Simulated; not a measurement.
**C2F2HfN2O2: single points with varied inputs**

How do the results and run time of C2F2HfN2O2 respond when the settings are drawn wide?

Program: an electronic-structure code, Gaussian basis. Level of theory: the settings change from run to run. These are calculated values, not measurements.

### 1 The relaxed structure

The geometry comes from an earlier relaxation with PBE0-D4 in a triple-zeta def2 set; it is a stationary point, not always the lowest conformer. Hf takes a core potential in def2 sets; no spin-orbit term is included.

SMILES `O=C=[N][Hf]([F])([F])[N]=C=O`, 9 atoms, charge 0, spin multiplicity 1.

Atoms are counted from 1 here; the program's logs count them from 0.

Bond lengths: O1–C2 1.161 Å, C2–N3 1.204 Å, N3–Hf4 2.022 Å, Hf4–F5 1.895 Å, Hf4–F6 1.895 Å, Hf4–N7 2.022 Å, N7–C8 1.204 Å, C8–O9 1.161 Å. Angles: O1–C2–N3 179.9°, C2–N3–Hf4 179.2°, N3–Hf4–F5 109.6°, N3–Hf4–F6 109.6°, N3–Hf4–N7 109.6°, F5–Hf4–F6 108.9°, F5–Hf4–N7 109.6°, F6–Hf4–N7 109.6°, Hf4–N7–C8 179.1°, N7–C8–O9 179.9°.

### 2 PBE-QIDH/def2-TZVPD

This run has relativity set to scalar, high accuracy.

The input, in.yaml:

```yaml
crystal:
  periodic: [false, false, false]
  atoms:
    - {symbol: O, position_ang: [3.826057, -0.797890, -0.153757]}
    - {symbol: C, position_ang: [2.740100, -0.406057, -0.276175]}
    - {symbol: N, position_ang: [1.613659, -0.001000, -0.401773]}
    - {symbol: Hf, position_ang: [-0.270008, 0.697970, -0.633544]}
    - {symbol: F, position_ang: [-0.841168, 0.406437, -2.417131]}
    - {symbol: F, position_ang: [-0.306219, 2.558615, -0.274239]}
    - {symbol: N, position_ang: [-1.511043, -0.263297, 0.641706]}
    - {symbol: C, position_ang: [-2.263486, -0.825680, 1.394215]}
    - {symbol: O, position_ang: [-2.987882, -1.369087, 2.120696]}
basis:
  gaussian: {orbitals: def2-TZVPD}
hamiltonian: {xc: {name: PBE-QIDH}, pseudopotentials: {relativity: scalar}}
accuracy: high
```

Run with:

```bash
$ dft run in.yaml --threads 4 --pin off --events-out ev --progress --plain --max-ram 11315MiB
```

Log:

```text
Functional definition: PBE-QIDH
  name "PBE-QIDH"
  cite "Brémond, Sancho-García, Pérez-Jiménez & Adamo, J. Chem. Phys. 141, 031101 (2014) doi:10.1063/1.4890314"
  cite "Perdew, Burke & Ernzerhof, Phys. Rev. Lett. 77, 3865 (1996) doi:10.1103/PhysRevLett.77.3865"
  parameter a = 3^(-1/3)
  parameter c = 1/3
  exchange = (1 - a)*pbe_x + a*exact_x
  correlation = (1 - c)*pbe_c + c*(mp2_os + mp2_ss)
5411 factors; integrals over basis functions are off by at most 1.2e-6 eV
mean field evaluation 1: about -15862.9260 eV, gradient 7.7e1 eV
mean field evaluation 2: about -15863.0756 eV, gradient 7.7e1 eV
mean field evaluation 4: about -15872.5118 eV, gradient 7.4e0 eV
mean field evaluation 8: about -15872.6269 eV, gradient 1.0e0 eV
mean field evaluation 16: about -15872.6286 eV, gradient 5.9e-5 eV
mean field -15872.62861502 eV, -583.3083427480 hartree, gradient 1.2e-8 eV, S^2 0.000000; 0 other end points of the search recorded, 0 dependent functions left out
8 core orbitals not correlated: weight in the atoms' cores, before any rotation towards them, 1.000 or more for the frozen orbitals, at most 0.000 for the correlated occupied ones
reference -15872.62861773 eV, -583.3083428476 hartree; 28, 28 occupied and 315, 315 virtual orbitals, 5411 factors
second order -58.93344293 eV of doubles, -0.00000000 eV of singles
Total energy: -15892.27309871 eV, -584.0302642080 hartree
Relativity: scalar
```

It took 39 s on 4 threads of Intel Xeon Platinum 8488C, shared host; peak memory 3.7 GiB.

### 3 PBEsol/def2-TZVP

This run has a point charge of 2.00 e beside it, D4 dispersion.

in.yaml, as its differences from that of step 2:

```diff
@@ -13,4 +13,3 @@
 basis:
-  gaussian: {orbitals: def2-TZVPD}
-hamiltonian: {xc: {name: PBE-QIDH}, pseudopotentials: {relativity: scalar}}
-accuracy: high
+  gaussian: {orbitals: def2-TZVP, point_charges: [{charge: 2.00, position_ang: [6.628, 0.342, 0.724]}]}
+hamiltonian: {xc: {name: PBEsol}, dispersion: d4}
```

Same command.

Log:

```text
Functional definition: PBEsol
  name "PBEsol"
  cite "Perdew et al., Phys. Rev. Lett. 100, 136406 (2008) doi:10.1103/PhysRevLett.100.136406"
  cite "Perdew, Burke & Ernzerhof, Phys. Rev. Lett. 77, 3865 (1996) doi:10.1103/PhysRevLett.77.3865"
  parent pbesol
  exchange = pbesol_x
  correlation = pbesol_c
1629 factors; their error is unknown
mean field evaluation 1: about -15819.2925 eV, gradient 1.1e2 eV
mean field evaluation 2: about -15689.6671 eV, gradient 2.7e2 eV
mean field evaluation 4: about -15833.0924 eV, gradient 5.4e1 eV
mean field evaluation 8: about -15838.8241 eV, gradient 1.5e0 eV
mean field evaluation 16: about -15838.8159 eV, gradient 7.8e-3 eV
mean field -15838.81586104 eV, -582.0657469583 hartree, gradient 6.5e-5 eV, S^2 0.000000; 0 other end points of the search recorded, 0 dependent functions left out
reference -15838.81591308 eV, -582.0657488706 hartree; 36, 36 occupied and 252, 252 virtual orbitals, 1629 factors
Total energy: -15838.89529333 eV, -582.0686660410 hartree
```

Run time: 2.3 s. Hardware: 4 threads of Intel Xeon Platinum 8488C, shared host; peak memory 0.59 GiB.

### 4 wB97X/def2-SVP

This run has charge -1, multiplicity 2, a point charge of -1.00 e beside it, high accuracy.

in.yaml, as its differences from that of step 3:

```diff
@@ -13,3 +13,7 @@
 basis:
-  gaussian: {orbitals: def2-TZVP, point_charges: [{charge: 2.00, position_ang: [6.628, 0.342, 0.724]}]}
-hamiltonian: {xc: {name: PBEsol}, dispersion: d4}
+  gaussian: {orbitals: def2-SVP, point_charges: [{charge: -1.00, position_ang: [7.062, 0.501, -0.885]}]}
+total_charge: -1
+magnetization: {spin_polarized: true, initial_magnetization: 1}
+hamiltonian: {xc: {name: wB97X}}
+accuracy: high
+output: {forces: true}
```

Launched as before.

Log, cut to the lines that bear on the results:

```text
Functional definition: wB97X
  name "wB97X"
  cite "Chai & Head-Gordon, J. Chem. Phys. 128, 084106 (2008) doi:10.1063/1.2834918"
  cite "Becke, J. Chem. Phys. 107, 8554 (1997) doi:10.1063/1.475007"
[...]
  # The coefficients of nought are those of the uniform gas.
[...]
      + exact_x_lr(omega)
[...]
      + integral(e_c_pw_opposite_spin*poly(b97_u_opposite, 1, cos1, cos2, cos3, cos4))
3092 factors; integrals over basis functions are off by at most 1.3e-7 eV
547 factors; integrals over basis functions are off by at most 1.5e-9 eV
[...]
mean field -15879.49592222 eV, -583.5607116327 hartree, gradient 7.3e-8 eV, S^2 0.760761; 6 other end points of the search recorded, 0 dependent functions left out
[...]
reference -15879.49591848 eV, -583.5607114952 hartree; 37, 36 occupied and 107, 108 virtual orbitals, 3092 factors
Total energy: -15879.49591848 eV, -583.5607114952 hartree
Atom 0 at     3.826057    -0.797890    -0.153757 Å, force     1.349738    -0.716848     0.236098 eV/Å
Atom 1 at     2.740100    -0.406057    -0.276175 Å, force    -0.970676     0.479433    -0.167184 eV/Å
Atom 2 at     1.613659    -0.001000    -0.401773 Å, force     1.141125    -0.589668     0.264140 eV/Å
Atom 3 at    -0.270008     0.697970    -0.633544 Å, force     0.059294     0.297009    -0.255044 eV/Å
Atom 4 at    -0.841168     0.406437    -2.417131 Å, force    -0.673517    -0.693626    -2.104159 eV/Å
Atom 5 at    -0.306219     2.558615    -0.274239 Å, force     0.033163     2.157577     0.748429 eV/Å
Atom 6 at    -1.511043    -0.263297     0.641706 Å, force    -1.094482    -1.000947     1.259057 eV/Å
Atom 7 at    -2.263486    -0.825680     1.394215 Å, force     2.247012     1.787288    -2.347587 eV/Å
Atom 8 at    -2.987882    -1.369087     2.120696 Å, force    -2.431660    -1.822915     2.432528 eV/Å
Dipole moment:     0.429732     0.403123    -0.473698 e Å
```

Run time: 62 s. Hardware: 4 threads of Intel Xeon Platinum 8488C, shared host; peak memory 2.1 GiB.

Largest force 3.893 eV/Å, ⟨S²⟩ 0.761.

### 5 PBE0-DH/def2-SVPD

Set apart from the defaults: the search for lower states set to light.

in.yaml, as its differences from that of step 4:

```diff
@@ -13,7 +13,5 @@
 basis:
-  gaussian: {orbitals: def2-SVP, point_charges: [{charge: -1.00, position_ang: [7.062, 0.501, -0.885]}]}
-total_charge: -1
-magnetization: {spin_polarized: true, initial_magnetization: 1}
-hamiltonian: {xc: {name: wB97X}}
-accuracy: high
+  gaussian: {orbitals: def2-SVPD}
+hamiltonian: {xc: {name: PBE0-DH}}
+scf: {lower_state_search: light}
 output: {forces: true}
```

The command is unchanged.

Log, cut to the lines that bear on the results:

```text
Functional definition: PBE0-DH
  name "PBE0-DH"
  cite "Brémond & Adamo, J. Chem. Phys. 135, 024106 (2011) doi:10.1063/1.3604569"
  cite "Perdew, Burke & Ernzerhof, Phys. Rev. Lett. 77, 3865 (1996) doi:10.1103/PhysRevLett.77.3865"
[...]
2004 factors; integrals over basis functions are off by at most 9.5e-4 eV
[...]
mean field -15860.95956302 eV, -582.8795129966 hartree, gradient 2.7e-6 eV, S^2 0.000000; 0 other end points of the search recorded, 0 dependent functions left out
8 core orbitals not correlated: weight in the atoms' cores, before any rotation towards them, 1.000 or more for the frozen orbitals, at most 0.000 for the correlated occupied ones
reference -15860.95960417 eV, -582.8795145087 hartree; 28, 28 occupied and 171, 171 virtual orbitals, 2004 factors
second order -54.17571907 eV of doubles, -0.00000000 eV of singles
[...]
Total energy: -15867.73156905 eV, -583.1283796280 hartree
Atom 0 at     3.826057    -0.797890    -0.153757 Å, force     0.016129    -0.005365     0.001386 eV/Å
Atom 1 at     2.740100    -0.406057    -0.276175 Å, force     0.300201    -0.109641     0.035131 eV/Å
Atom 2 at     1.613659    -0.001000    -0.401773 Å, force    -0.195806     0.069732    -0.021149 eV/Å
Atom 3 at    -0.270008     0.697970    -0.633544 Å, force     0.061034    -0.157351     0.142966 eV/Å
Atom 4 at    -0.841168     0.406437    -2.417131 Å, force    -0.098110    -0.056320    -0.307991 eV/Å
Atom 5 at    -0.306219     2.558615    -0.274239 Å, force    -0.004325     0.320919     0.067693 eV/Å
Atom 6 at    -1.511043    -0.263297     0.641706 Å, force     0.131201     0.097190    -0.130462 eV/Å
Atom 7 at    -2.263486    -0.825680     1.394215 Å, force    -0.199157    -0.151284     0.201798 eV/Å
Atom 8 at    -2.987882    -1.369087     2.120696 Å, force    -0.011168    -0.007880     0.010629 eV/Å
Dipole moment:    -0.024294     0.062870    -0.057076 e Å
```

Wall time 17 s (4 threads of Intel Xeon Platinum 8488C, shared host); peak memory 0.84 GiB.

Largest force 0.328 eV/Å, dipole 0.42 D.

### 6 RPBE/def2-SVPD

Options: atoms shaken by 0.08 Å, D3(BJ) with three-body dispersion.

The input, in.yaml:

```yaml
crystal:
  periodic: [false, false, false]
  atoms:
    - {symbol: O, position_ang: [3.784992, -0.938686, -0.171902]}
    - {symbol: C, position_ang: [2.726535, -0.426858, -0.200909]}
    - {symbol: N, position_ang: [1.535990, 0.144208, -0.407225]}
    - {symbol: Hf, position_ang: [-0.179638, 0.611391, -0.725767]}
    - {symbol: F, position_ang: [-0.858019, 0.417760, -2.394474]}
    - {symbol: F, position_ang: [-0.304428, 2.533685, -0.253842]}
    - {symbol: N, position_ang: [-1.411422, -0.196459, 0.817904]}
    - {symbol: C, position_ang: [-2.194376, -0.709447, 1.332008]}
    - {symbol: O, position_ang: [-2.942179, -1.386391, 2.160531]}
basis:
  gaussian: {orbitals: def2-SVPD}
hamiltonian: {xc: {name: RPBE}, dispersion: d3bjatm}
```

Same command.

Log:

```text
Functional definition: RPBE
  name "RPBE"
  cite "Hammer, Hansen & Nørskov, Phys. Rev. B 59, 7413 (1999) doi:10.1103/PhysRevB.59.7413"
  cite "Perdew, Burke & Ernzerhof, Phys. Rev. Lett. 77, 3865 (1996) doi:10.1103/PhysRevLett.77.3865"
  parameter kappa = 0.804
  parameter beta = 0.06672455060314922
  exchange = rpbe_x(kappa = kappa, mu = beta*pi^2/3)
  correlation = pbe_c(beta = beta)
1748 factors; their error is unknown
mean field evaluation 1: about -15864.1671 eV, gradient 1.0e2 eV
mean field evaluation 2: about -15669.2482 eV, gradient 2.8e2 eV
mean field evaluation 4: about -15882.0750 eV, gradient 3.3e1 eV
mean field evaluation 8: about -15884.1343 eV, gradient 1.2e0 eV
mean field evaluation 16: about -15884.0228 eV, gradient 3.7e-2 eV
mean field -15884.02276607 eV, -583.7270700757 hartree, gradient 6.5e-5 eV, S^2 0.000000; 0 other end points of the search recorded, 0 dependent functions left out
reference -15884.02284061 eV, -583.7270728150 hartree; 36, 36 occupied and 171, 171 virtual orbitals, 1748 factors
Total energy: -15885.43471667 eV, -583.7789583034 hartree
```

Run time: 2.2 s. Hardware: 4 threads of Intel Xeon Platinum 8488C, shared host; peak memory 0.59 GiB.

[end of part 1 of 2]
